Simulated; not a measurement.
**Si7Ge: a line through an energy map**

One line of a two-coordinate grid on Si₇Ge (P-43m, No. 215; 8 atoms in the cell): volume per atom is varied, at c/a of the conventional cell = 0.961.

Program: an electronic-structure code. Level of theory: DFT PBE, scalar-relativistic, plane waves, PAW. These are calculated values, not measurements.

17 further runs of the same task are left out: 17 set aside as unsound or not needed. Runs told in other sessions of the task aren't counted.

## (1) Starting point

It takes space group P-43m (No. 215, cubic). The conventional cell has a = 5.500 Å, b = 5.500 Å, c = 5.500 Å, α = 90.00°, β = 90.00°, γ = 90.00°. Si (site symmetry 3m) has 3 Si at 2.37 Å and 1 Ge at 2.41 Å in its first shell of neighbours. Si (site symmetry -42m) has 4 Si at 2.37 Å in its first shell of neighbours. Around Ge (site symmetry -43m) lie 4 Si at 2.41 Å.

Coordinates:

```cif
data_structure
_symmetry_space_group_name_H-M 'P-43m'
_symmetry_Int_Tables_number 215
_cell_length_a 5.5005
_cell_length_b 5.5005
_cell_length_c 5.5005
_cell_angle_alpha 90.000
_cell_angle_beta 90.000
_cell_angle_gamma 90.000
_cell_volume 166.42
loop_
_atom_site_label
_atom_site_type_symbol
_atom_site_symmetry_multiplicity
_atom_site_Wyckoff_symbol
_atom_site_fract_x
_atom_site_fract_y
_atom_site_fract_z
_atom_site_occupancy
Si1 Si 4 e 0.25290 0.25290 0.25290 1
Si2 Si 3 c 0.00000 0.50000 0.50000 1
Ge1 Ge 1 a 0.00000 0.00000 0.00000 1
```

It goes back to an entry of the Materials Project, which need not be the stable form.

It is the result of an earlier relaxation at this level (volume 20.80 Å³/atom; gap on the mesh: 0.42 eV).

## (2) What is varied

The energy is mapped over volume and the cell's shape.

- volume per atom: 7 values from 17.47 to 24.13 Å³
- c/a of the conventional cell: 7 values from 0.886 to 1.128

Nothing else is relaxed (fractional coordinates fixed). Energies count from the relaxed crystal. Points are written as (first, second).

## (3) Grid point (17.47 Å³, 0.961)

The input, input.yaml:

```yaml
crystal:
  lattice:
    - [5.259929364, 0.0, 0.0]
    - [0.0, 5.259929364, 0.0]
    - [0.0, 0.0, 5.0526881471]
  atoms:
    - { symbol: Si, position: [0.2529043757, 0.2529043757, 0.2529043757] }
    - { symbol: Si, position: [0.0, 0.5, 0.5] }
    - { symbol: Si, position: [0.5, 0.5, 0.0] }
    - { symbol: Si, position: [0.5, 0.0, 0.5] }
    - { symbol: Si, position: [0.7470956243, 0.2529043757, 0.7470956243] }
    - { symbol: Si, position: [0.7470956243, 0.7470956243, 0.2529043757] }
    - { symbol: Si, position: [0.2529043757, 0.7470956243, 0.7470956243] }
    - { symbol: Ge, position: [0.0, 0.0, 0.0] }
basis:
  ecutwfc: 420
kpoints:
  mp_grid: { grid: [8, 8, 8] }
hamiltonian:
  xc: pbe
  pseudopotentials: { kind: paw, paw: { folder: soft_1 } }
scf:
  occupations: { method: gaussian, width: 0.05 }
output:
  forces: true
  stress: true
  eigenvalues: true
```

The run is started by

```
$ dft run input.yaml --threads 2 --pin off --max-ram 4096MiB --backend cpu --events-out ev --progress --plain --runs-dir out
```

Output, cut to the lines that bear on the results:

```text
Warning: RAYON_NUM_THREADS=2 ignored (pool sized by the plan → 2); use --threads N
[...]
Pseudopotentials: kind: paw
Pseudopotential: Si, paw, valence charge 4, recommended cutoff 420 eV (normal), <dir>
Pseudopotential: Ge, paw, valence charge 14, recommended cutoff 420 eV (normal), <dir>
Functional definition: PBE
[...]
Crystal: 8 atoms, lattice volume = 139.792 Å³
Basis set: ecut = 420 eV, 2713 PW (Γ), exchange–correlation on 72×72×72 points (8 copies of the dense FFT grid, shifted against one another)
Bands: 29, of which v1, the nominal top of the filled ones, is band 21 counted from 1 (20 counted from 0)
Symmetry: 8 space group operations
Space group: P-42m (ITA 111), of the structure as read, at distance tolerance 5.2e-5 Å
k-points: 75 of 512 (time reversal used)
[...]
SCF iter   1: F=—  HF=-8745.069510 eV  |F-HF|=—  |Δ(HF+E_count)|=         —  Δρ=5.46e-2  dr2=3.85e0  ethr=3.10e-3  ⟨swp⟩=9.8  Hψ=13246  notcnv=0  defer=2
[...]
SCF iter   8: F=-8744.033139 eV  HF=-8744.033139 eV  |F-HF|=6.95e-9  |Δ(HF+E_count)|=   5.76e-7  Δρ=1.79e-6  dr2=4.00e-9  ethr=2.38e-10  ⟨swp⟩=12.2  Hψ=11041  notcnv=0
[...]
SCF converged after 8 iterations
Free energy (F): -8744.033139 eV
[...]
E sigma→0 (E₀):  -8744.032891 eV
Entropy (-TS):   -0.000496 eV (-0.062 meV/atom)
Fermi energy:    8.339298 eV
[...]
--- Forces (eV/Å), atoms counted from 1 ---
  atom   1  Si    -0.00882707    -0.00882707     0.02071073
  atom   2  Si    -0.00000000     0.00000000     0.00000000
  atom   3  Si    -0.00000000     0.00000000     0.00000000
  atom   4  Si    -0.00000000     0.00000000     0.00000000
  atom   5  Si     0.00882707    -0.00882707    -0.02071073
  atom   6  Si     0.00882707     0.00882707     0.02071073
  atom   7  Si    -0.00882707     0.00882707    -0.02071073
  atom   8  Ge    -0.00000000     0.00000000     0.00000000
[...]
--- Stress (GPa, compression-positive) ---
       20.416460       0.000000       0.000000
        0.000000      20.416460      -0.000000
        0.000000      -0.000000      23.459876
  P = ⅓ Tr σ = 21.4309 GPa (214.309 kbar)
--- Band table (eV; the first three rows and the last of 75) ---
  k-point 0: bands = ["-15.9824", "-15.9805", "-15.9805", "-15.9433", "-15.9414", "-4.8982", "-0.6911", "-0.1905", "-0.1759", "-0.1759", "0.0199", "0.1137", "4.7643", "4.7643", "5.0946", "5.1161", "5.1161", "5.1422", "8.2093", "8.2093", "8.2694", "8.3940", "8.6510", "8.7896", "8.9026", [...]
[...]
```

It took 7.9 s on 2 threads of Intel Xeon 6975P-C (Granite Rapids), shared host; peak memory 0.52 GiB.

That is 197 meV/atom from the zero.

## (4) The run at (19.69 Å³, 0.961)

input.yaml, as its differences from that of step 3:

```diff
@@ -2,5 +2,5 @@
   lattice:
-    - [5.259929364, 0.0, 0.0]
-    - [0.0, 5.259929364, 0.0]
-    - [0.0, 0.0, 5.0526881471]
+    - [5.4737685317, 0.0, 0.0]
+    - [0.0, 5.4737685317, 0.0]
+    - [0.0, 0.0, 5.2581020516]
   atoms:
```

The run is started by

```
$ dft run input.yaml --threads 2 --pin off --max-ram 4096MiB --backend cpu --events-out ev --progress --plain --runs-dir out
```

Output, cut to the lines that bear on the results:

```text
Warning: RAYON_NUM_THREADS=2 ignored (pool sized by the plan → 2); use --threads N
[...]
[... 4 set-up lines as earlier in the session ...]
[...]
Crystal: 8 atoms, lattice volume = 157.544 Å³
Basis set: ecut = 420 eV, 3069 PW (Γ), exchange–correlation on 80×80×72 points (8 copies of the dense FFT grid, shifted against one another)
Bands: 29, of which v1, the nominal top of the filled ones, is band 21 counted from 1 (20 counted from 0)
[... 1 set-up line as earlier in the session ...]
Space group: P-42m (ITA 111), of the structure as read, at distance tolerance 5.4e-5 Å
k-points: 75 of 512 (time reversal used)
[...]
SCF converged after 8 iterations
Free energy (F): -8745.424959 eV
[...]
E sigma→0 (E₀):  -8745.424914 eV
Entropy (-TS):   -0.000090 eV (-0.011 meV/atom)
Fermi energy:    7.094543 eV
[...]
--- Forces (eV/Å), atoms counted from 1 ---
  atom   1  Si    -0.00432341    -0.00432341     0.01493146
  atom   2  Si    -0.00000000     0.00000000     0.00000000
  atom   3  Si    -0.00000000     0.00000000     0.00000000
  atom   4  Si    -0.00000000     0.00000000     0.00000000
  atom   5  Si     0.00432341    -0.00432341    -0.01493146
  atom   6  Si     0.00432341     0.00432341     0.01493146
  atom   7  Si    -0.00432341     0.00432341    -0.01493146
  atom   8  Ge    -0.00000000     0.00000000     0.00000000
[...]
--- Stress (GPa, compression-positive) ---
        4.053694       0.000000       0.000000
        0.000000       4.053694      -0.000000
        0.000000      -0.000000       7.529138
  P = ⅓ Tr σ = 5.2122 GPa (52.122 kbar)
--- Band table (eV; the first three rows and the last of 75) ---
[... band rows left out ...]
[...]
```

It took 10 s on 2 threads of Intel Xeon 6975P-C (Granite Rapids), shared host; peak memory 0.55 GiB.

Energy on the map's scale: 23 meV/atom.

## (5) Grid point (20.80 Å³, 0.961)

input.yaml, as its differences from that of step 4:

```diff
@@ -2,5 +2,5 @@
   lattice:
-    - [5.4737685317, 0.0, 0.0]
-    - [0.0, 5.4737685317, 0.0]
-    - [0.0, 0.0, 5.2581020516]
+    - [5.5746960744, 0.0, 0.0]
+    - [0.0, 5.5746960744, 0.0]
+    - [0.0, 0.0, 5.355053049]
   atoms:
```

The run is started by

```
$ dft run input.yaml --threads 2 --pin off --max-ram 4096MiB --backend cpu --events-out ev --progress --plain --runs-dir out
```

Output, cut to the lines that bear on the results:

```text
Warning: RAYON_NUM_THREADS=2 ignored (pool sized by the plan → 2); use --threads N
[...]
[... 4 set-up lines as earlier in the session ...]
[...]
Crystal: 8 atoms, lattice volume = 166.420 Å³
Basis set: ecut = 420 eV, 3253 PW (Γ), exchange–correlation on 80×80×72 points (8 copies of the dense FFT grid, shifted against one another)
Bands: 29, of which v1, the nominal top of the filled ones, is band 21 counted from 1 (20 counted from 0)
[... 1 set-up line as earlier in the session ...]
Space group: P-42m (ITA 111), of the structure as read, at distance tolerance 5.5e-5 Å
k-points: 75 of 512 (time reversal used)
[...]
SCF converged after 8 iterations
Free energy (F): -8745.561457 eV
[...]
E sigma→0 (E₀):  -8745.561454 eV
Entropy (-TS):   -0.000006 eV (-0.001 meV/atom)
Fermi energy:    6.558741 eV
[...]
--- Forces (eV/Å), atoms counted from 1 ---
  atom   1  Si     0.00031912     0.00031912     0.01382222
  atom   2  Si    -0.00000000     0.00000000     0.00000000
  atom   3  Si    -0.00000000     0.00000000     0.00000000
  atom   4  Si    -0.00000000     0.00000000     0.00000000
  atom   5  Si    -0.00031912     0.00031912    -0.01382222
  atom   6  Si    -0.00031912    -0.00031912     0.01382222
  atom   7  Si     0.00031912    -0.00031912    -0.01382222
  atom   8  Ge    -0.00000000     0.00000000     0.00000000
[...]
--- Stress (GPa, compression-positive) ---
       -1.200641       0.000000       0.000000
        0.000000      -1.200641      -0.000000
        0.000000      -0.000000       2.295653
  P = ⅓ Tr σ = -0.0352 GPa (-0.352 kbar)
--- Band table (eV; the first three rows and the last of 75) ---
[... band rows left out ...]
[...]
```

It took 9.8 s on 2 threads of Intel Xeon 6975P-C (Granite Rapids), shared host; peak memory 0.58 GiB.

That is 6 meV/atom from the zero.

## (6) Grid point (21.91 Å³, 0.961)

input.yaml, as its differences from that of step 5:

```diff
@@ -2,5 +2,5 @@
   lattice:
-    - [5.5746960744, 0.0, 0.0]
-    - [0.0, 5.5746960744, 0.0]
-    - [0.0, 0.0, 5.355053049]
+    - [5.6720903665, 0.0, 0.0]
+    - [0.0, 5.6720903665, 0.0]
+    - [0.0, 0.0, 5.448610006]
   atoms:
```

The run is started by

```
$ dft run input.yaml --threads 2 --pin off --max-ram 4096MiB --backend cpu --events-out ev --progress --plain --runs-dir out
```

Output, cut to the lines that bear on the results:

```text
Warning: RAYON_NUM_THREADS=2 ignored (pool sized by the plan → 2); use --threads N
[...]
[... 4 set-up lines as earlier in the session ...]
[...]
Crystal: 8 atoms, lattice volume = 175.296 Å³
Basis set: ecut = 420 eV, 3431 PW (Γ), exchange–correlation on 80×80×80 points (8 copies of the dense FFT grid, shifted against one another)
Bands: 29, of which v1, the nominal top of the filled ones, is band 21 counted from 1 (20 counted from 0)
[... 1 set-up line as earlier in the session ...]
Space group: P-42m (ITA 111), of the structure as read, at distance tolerance 5.6e-5 Å
k-points: 75 of 512 (time reversal used)
[...]
SCF iter   1: F=—  HF=-8745.966271 eV  |F-HF|=—  |Δ(HF+E_count)|=         —  Δρ=4.11e-2  dr2=2.73e0  ethr=3.10e-3  ⟨swp⟩=8.7  Hψ=12484  notcnv=0
[...]
SCF converged after 8 iterations
Free energy (F): -8745.445265 eV
[...]
E sigma→0 (E₀):  -8745.445265 eV
Entropy (-TS):   -0.000000 eV (-0.000 meV/atom)
Fermi energy:    6.067451 eV
[...]
--- Forces (eV/Å), atoms counted from 1 ---
  atom   1  Si     0.00507699     0.00507699     0.01352884
  atom   2  Si    -0.00000000     0.00000000     0.00000000
  atom   3  Si    -0.00000000     0.00000000     0.00000000
  atom   4  Si     0.00000000     0.00000000     0.00000000
  atom   5  Si    -0.00507699     0.00507699    -0.01352884
  atom   6  Si    -0.00507699    -0.00507699     0.01352884
  atom   7  Si     0.00507699    -0.00507699    -0.01352884
  atom   8  Ge    -0.00000000     0.00000000     0.00000000
[...]
--- Stress (GPa, compression-positive) ---
       -5.119211       0.000000       0.000000
        0.000000      -5.119211      -0.000000
        0.000000      -0.000000      -1.667033
  P = ⅓ Tr σ = -3.9685 GPa (-39.685 kbar)
--- Band table (eV; the first three rows and the last of 75) ---
[... band rows left out ...]
[...]
```

It took 9 s on 2 threads of Intel Xeon 6975P-C (Granite Rapids), shared host; peak memory 0.59 GiB.

On the map this point reads 21 meV/atom.

## (7) Point (23.02 Å³, 0.961)

input.yaml, as its differences from that of step 6:

```diff
@@ -2,5 +2,5 @@
   lattice:
-    - [5.6720903665, 0.0, 0.0]
-    - [0.0, 5.6720903665, 0.0]
-    - [0.0, 0.0, 5.448610006]
+    - [5.7662109945, 0.0, 0.0]
+    - [0.0, 5.7662109945, 0.0]
+    - [0.0, 0.0, 5.5390222813]
   atoms:
```

The run is started by

```
$ dft run input.yaml --threads 2 --pin off --max-ram 4096MiB --backend cpu --events-out ev --progress --plain --runs-dir out
```

Output, cut to the lines that bear on the results:

```text
Warning: RAYON_NUM_THREADS=2 ignored (pool sized by the plan → 2); use --threads N
[...]
[... 4 set-up lines as earlier in the session ...]
[...]
Crystal: 8 atoms, lattice volume = 184.168 Å³
Basis set: ecut = 420 eV, 3639 PW (Γ), exchange–correlation on 80×80×80 points (8 copies of the dense FFT grid, shifted against one another)
Bands: 29, of which v1, the nominal top of the filled ones, is band 21 counted from 1 (20 counted from 0)
[... 1 set-up line as earlier in the session ...]
Space group: P-42m (ITA 111), of the structure as read, at distance tolerance 5.7e-5 Å
k-points: 75 of 512 (time reversal used)
[...]
SCF converged after 8 iterations
Free energy (F): -8745.140476 eV
[...]
E sigma→0 (E₀):  -8745.140476 eV
Fermi energy:    5.618135 eV
[...]
--- Forces (eV/Å), atoms counted from 1 ---
  atom   1  Si     0.00951823     0.00951823     0.01379322
  atom   2  Si    -0.00000000     0.00000000     0.00000000
  atom   3  Si    -0.00000000     0.00000000     0.00000000
  atom   4  Si    -0.00000000     0.00000000     0.00000000
  atom   5  Si    -0.00951823     0.00951823    -0.01379322
  atom   6  Si    -0.00951823    -0.00951823     0.01379322
  atom   7  Si     0.00951823    -0.00951823    -0.01379322
  atom   8  Ge    -0.00000000     0.00000000     0.00000000
[...]
--- Stress (GPa, compression-positive) ---
       -8.015999       0.000000       0.000000
        0.000000      -8.015999       0.000000
        0.000000      -0.000000      -4.646528
  P = ⅓ Tr σ = -6.8928 GPa (-68.928 kbar)
--- Band table (eV; the first three rows and the last of 75) ---
[... band rows left out ...]
[...]
```

Run time: 10 s. Hardware: 2 threads of Intel Xeon 6975P-C (Granite Rapids), shared host; peak memory 0.59 GiB.

That is 59 meV/atom from the zero.

## (8) The line in numbers

```
volume per atom (Å³)  step  energy (meV/atom)  slope (meV/atom per Å³)  pressure (GPa)  band gap on the k-mesh (eV)  largest force on an atom (eV/Å)
               17.47     3                197                     −134            21.4                         0.00                            0.024
               18.58     –                 82                      −76            12.2                         0.00                            0.020
               19.69     4                 23                      −33             5.2                         0.08                            0.016
               20.80     5                  6                        0             0.0                         0.18                            0.014
               21.91     6                 21                       25            −4.0                         0.28                            0.015
               23.02     7                 59                       43            −6.9                         0.36                            0.019
               24.13     –                114                       56            −9.0                         0.30                            0.024
```

Energies count from the relaxed crystal. Rows without a step come from runs not printed here or follow by symmetry. Slopes come from the forces (and the stress, where the cell changes), not from differences of energies.

In words: The lowest point computed on the line is at 20.80 Å³, 6 meV/atom from the zero. A fit to energies and slopes at the lowest point and its two neighbours puts the minimum at 20.791 Å³, with a curvature of about 26 meV/atom per (Å³)². V·d²E/dV² there is about 85 GPa, a bulk modulus under this line's constraint. The well is lopsided: two grid steps out, the energy rises by 76 meV/atom towards smaller values and 53 meV/atom towards larger ones. The highest point computed, at 17.47 Å³, lies 191 meV/atom above the lowest. The gap on the mesh reads zero on part of the line; semilocal functionals close small gaps early. This is one cut through a surface in two coordinates; the map's lowest point lies off it. With the other coordinates free, the energies away from the reference would be the same or lower. The gap on the mesh closes on part of the grid.
